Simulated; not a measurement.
# Nudged elastic band run: SiW8C8F4

Input file:

```yaml
crystal:
  lattice:
    - [5.8034, 0.0, 0.0]
    - [-2.9017, 5.025892, 0.0]
    - [0.0, 0.0, 17.251]
  atoms:
    - { symbol: W, position: [0.0, 0.0, 0.0579677] }
    - { symbol: C, position: [0.33334023, 0.16666094, 0.13455202] }
    - { symbol: W, position: [-3.583e-05, -2.775e-05, 0.22413611] }
    - { symbol: C, position: [0.33328583, 0.16661643, 0.28852227] }
    - { symbol: W, position: [0.0, 0.5, 0.0579677] }
    - { symbol: C, position: [0.33331624, 0.66665407, 0.13456351] }
    - { symbol: W, position: [-3.147e-05, 0.49997975, 0.22416305] }
    - { symbol: C, position: [0.33341411, 0.66670795, 0.28855277] }
    - { symbol: W, position: [0.5, 0.0, 0.0579677] }
    - { symbol: C, position: [0.8333308, 0.16668628, 0.13455862] }
    - { symbol: W, position: [0.49999773, -1.846e-05, 0.22414142] }
    - { symbol: C, position: [0.83327738, 0.16653598, 0.28856951] }
    - { symbol: W, position: [0.5, 0.5, 0.0579677] }
    - { symbol: C, position: [0.83333509, 0.66665156, 0.13456437] }
    - { symbol: W, position: [0.49999693, 0.49999344, 0.22414561] }
    - { symbol: C, position: [0.83329393, 0.66672514, 0.28856286] }
    - { symbol: Si, position: [0.85313992, 0.4160706, 0.52584187] }
    - { symbol: F, position: [0.59766316, 0.16683562, 0.49210591] }
    - { symbol: F, position: [1.11166856, 0.41891984, 0.49638018] }
    - { symbol: F, position: [0.85911758, 0.6796986, 0.50006441] }
    - { symbol: F, position: [0.84402987, 0.39918021, 0.61737564] }
basis:
  ecutwfc: 420.0
kpoints:
  mp_grid: { grid: [3, 3, 1] }
hamiltonian:
  xc: pbe
  pseudopotentials: { kind: paw, paw: { folder: soft_1 } }
scf:
  occupations: { method: fermi_dirac, width: 0.05 }
  lower_state_search: "off"
neb:
  images: 7
  f_tol: 0.05
  initial_path: idpp
  max_iterations: 53
  optimiser: lbfgs
  spring: 2.0
  constraints: [{ sites: [0, 4, 8, 12] }]
  final_atoms:
    - { symbol: W, position: [0.0, 0.0, 0.05796765] }
    - { symbol: C, position: [0.3333599, 0.16674773, 0.13554436] }
    - { symbol: W, position: [-0.00274877, 0.0033311, 0.22247923] }
    - { symbol: C, position: [0.32632678, 0.15219706, 0.29517578] }
    - { symbol: W, position: [-1.0e-08, 0.49999998, 0.05796765] }
    - { symbol: C, position: [0.33388241, 0.66618712, 0.13402883] }
    - { symbol: W, position: [0.00143492, 0.50289887, 0.22399456] }
    - { symbol: C, position: [0.34146687, 0.67708658, 0.28769595] }
    - { symbol: W, position: [0.5, 0.0, 0.05796765] }
    - { symbol: C, position: [0.83479237, 0.16951817, 0.13485944] }
    - { symbol: W, position: [0.50591044, 0.00309863, 0.22235021] }
    - { symbol: C, position: [0.83558229, 0.17162501, 0.29788207] }
    - { symbol: W, position: [0.49999999, 0.49999998, 0.05796765] }
    - { symbol: C, position: [0.83236263, 0.66628344, 0.13409812] }
    - { symbol: W, position: [0.50048807, 0.50097605, 0.22413166] }
    - { symbol: C, position: [0.83566203, 0.67730821, 0.28770465] }
    - { symbol: Si, position: [0.87245285, 0.25076242, 0.40362056] }
    - { symbol: F, position: [1.31503308, 1.12684211, 0.37171007] }
    - { symbol: F, position: [1.17165036, 0.4189001, 0.43299562] }
    - { symbol: F, position: [0.7540029, 0.43245613, 0.43111222] }
    - { symbol: F, position: [0.72961764, -0.01827563, 0.45181482] }
  order_check: true
```

Launched with:

```bash
$ dft run input.yaml --threads 4 --pin off --max-ram 10240MiB --backend cpu --events-out ev --progress --plain --runs-dir out
```

Output, in part (warnings, iteration lines):

```
NEB end point (image 0): max|allowed force component| = 1.025e-2 eV/Å (the criterion of neb.relax_end_points is 1.000e-2)
NEB end point (image 8): max|allowed force component| = 1.765e-2 eV/Å (the criterion of neb.relax_end_points is 1.000e-2)
NEB iter   1: max|band force component| = 7.095e0 eV/Å  barrier→ = 6.4355 eV  barrier← = 6.7113 eV  Δτ_max = 0.1219 Å  (146 SCF iters)
NEB iter   2: max|band force component| = 3.361e0 eV/Å  barrier→ = 6.0442 eV  barrier← = 6.3201 eV  Δτ_max = 0.2000 Å  (78 SCF iters)
NEB iter   3: max|band force component| = 7.529e0 eV/Å  barrier→ = 5.7753 eV  barrier← = 6.0511 eV  Δτ_max = 0.1514 Å  (84 SCF iters)
NEB iter   4: max|band force component| = 3.415e0 eV/Å  barrier→ = 5.7100 eV  barrier← = 5.9859 eV  Δτ_max = 0.0356 Å  (70 SCF iters)
NEB iter   5: max|band force component| = 3.068e0 eV/Å  barrier→ = 5.6818 eV  barrier← = 5.9576 eV  Δτ_max = 0.2000 Å  (63 SCF iters)
NEB iter   6: max|band force component| = 3.534e0 eV/Å  barrier→ = 5.5618 eV  barrier← = 5.8376 eV  Δτ_max = 0.0632 Å  (75 SCF iters)
NEB iter   7: max|band force component| = 1.718e0 eV/Å  barrier→ = 5.5483 eV  barrier← = 5.8241 eV  Δτ_max = 0.0263 Å  (60 SCF iters)
NEB iter   8: max|band force component| = 1.706e0 eV/Å  barrier→ = 5.5360 eV  barrier← = 5.8119 eV  Δτ_max = 0.2000 Å  (56 SCF iters)
[... lines left out ...]
NEB iter  53: max|band force component| = 1.064e0 eV/Å  barrier→ = 3.5815 eV  barrier← = 3.8573 eV  Δτ_max = 0.0472 Å  (37 SCF iters)
Error: NEB band did not converge after 53 iterations: max|band force component| = 1.06e0 eV/Å (threshold 5.0e-2); raise `neb.max_iterations` in a new run, which can start from the last band evaluated (`neb.initial_path`, with `crystal.atoms` and `neb.final_atoms` set to its first and last images), …
```

It did not converge within its limit. The band didn't meet its force threshold, so its energies are provisional: the largest band force was still 1.06 eV/Å, and over the last iterations the top moved between 3.57 and 3.58 eV. Neighbouring images lie up to 1.7 Å apart, so the band is torn or far too coarse. Limits of this set-up: coarse k mesh, thin slab, slab without dipole correction, no dispersion correction for a molecule that may bind weakly, a typed lattice constant that wasn't relaxed here.

Final band (atoms are numbered from 1 in the order of the input):

```
image  path coordinate (Å)  energy (eV)  Si17–F18 (Å)  C4–F18 (Å)  C12–Si17 (Å)
    0                 0.00         0.00          1.58        3.83          4.32
    1                 1.28         0.01          1.57        3.43          4.23
    2                 2.60         0.04          1.57        3.43          4.16
    3                 4.01         0.10          1.57        3.69          3.98
    4                 5.56         0.78          1.60        3.53          3.42
    5                 7.26         1.84          2.64        2.98          2.46
    6                 8.65         3.58          3.41        1.52          2.58
    7                 9.80         0.62          3.17        1.34          2.09
    8                10.88        -0.28          2.99        1.33          1.87
```

Time of the run: 68 min on 4 threads of Arm Neoverse V1, with other jobs on the host, peak memory 3.3 GiB.
